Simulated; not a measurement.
# Yb⁺ in [Xe] 4f14 6s1: an all-electron calculation

Aim: the levels, the sizes of the orbitals and the parts of the energy of the ytterbium ion Yb+.

The numbers are computed with a radial shooting solver on a logarithmic mesh, Libxc functionals (Dirac Kohn-Sham, PBE, spin-unpolarised, spherical densities, finite nucleus), except any that are marked as measured or tabulated.

**1. The system**

```
element            : ytterbium (Z = 70)
charge             : +1
electrons          : 69
configuration      : [Xe] 4f14 6s1
nuclear rms radius : 5.3108 fm
```

Outer shells as boxes (Hund's rule):

Yb⁺
```
[Xe] core
4f [↑↓][↑↓][↑↓][↑↓][↑↓][↑↓][↑↓]
6s [↑ ]
```

**2. Self-consistent calculation**

The run's settings:

```text
Z 70
configuration [Xe] 4f14 6s1 5d0 6p0 7s0 5f0
relativity Dirac
functional pbe,pbe
spin unpolarised
j_filling energy
nucleus finite rms 5.3108 fm
c 137.035999084
```

On the command line:

```
$ python run_ks.py task.json out
```

All runs below come from this command, one after another.

Q: Predict the outcome of this run.

The runs gave:

```
                        quantity                   value
                    total energy     -14074.0432 hartree
exchange-correlation share of it                  2.09 %
                            −T/E                  1.1106
          highest occupied level        4f7/2, -9.157 eV
    most extended occupied level  6s1/2, <r> = 3.55 bohr
 radius at density 0.001 e/bohr³               4.33 bohr
    maxima of the radial density                       4
         ionisation energy, NIST        12.179 (exp.) eV
```

6 principal shells are occupied and 4 maxima appear in the radial density; where shells overlap, one shows as a shoulder or not at all. −T/E is 1.111: with relativity the kinetic term as defined here no longer equals −E. The top level binds by 9.157 eV, 75 % of the NIST ionisation energy of 12.179 eV; the potential of a semilocal functional falls off too fast, so its top eigenvalue is too shallow. Spin polarisation and multiplet splitting are left out.

**Sources of the measured values.**

NIST reports: ionisation energy of Yb⁺ 12.1792 eV.

Cost: the run behind this took 0.28 s of wall time on one thread of Arm Neoverse N1. The host was shared, so the time is rough.
